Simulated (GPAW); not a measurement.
The system is TiPd.

```
Pd Ti
1.0
     2.81471    0.00000    0.00000
     0.00000    2.81471    0.00000
     0.00000    0.00000    3.86576
Pd Ti
1 1
Direct
  0.50000 0.50000 0.50000
  0.00000 0.00000 0.00000
```

The cell comes from a database or a generator and needn't be the stable form of this composition.

* Program: GPAW 26.7.0
* Task: relaxation of cell and atoms
* Functional: revPBE
* Potentials or basis: the program's PAW data sets (release 1.2.1) made for this functional
* Cutoff: 600 eV
* Basis: pw
* k mesh: 9 × 9 × 7
* Occupations: fermi-dirac, width 0.05 eV
* Spin: no spin polarisation

At the start: pressure 5.9 GPa; volume 15.31 Å³/atom.

Where does the relaxation end?

Over 7 steps the energy falls by 12.7 meV/atom and the volume is 15.91 Å³/atom (+3.9 %); space group P4/mmm (No. 123, to 0.05 Å).

The path:
```tsv
step	energy change (eV)	largest force (eV/Å)	pressure (GPa)	volume (Å³)
1	0.0000	0.0000	5.94	30.63
2	-0.0127	0.0000	3.87	31.00
3	-0.0245	0.0000	0.13	31.75
4	-0.0247	0.0000	-0.05	31.79
5	-0.0252	0.0000	-0.31	31.86
6	-0.0255	0.0000	-0.31	31.86
7	-0.0255	0.0000	-0.13	31.83
```

Final structure:
```
Pd Ti
1.0
     2.86350    0.00000    0.00000
     0.00000    2.86350    0.00000
     0.00000    0.00000    3.88168
Pd Ti
1 1
Direct
  0.50000 0.50000 0.50000
  0.00000 0.00000 0.00000
```

Caveat: the real-space grid changes only in steps as the cell moves.

The revPBE cell relaxation behind this (2 atoms in its input) took 3.4 min on one thread of Arm Neoverse V2. The host was shared, so the time is rough.
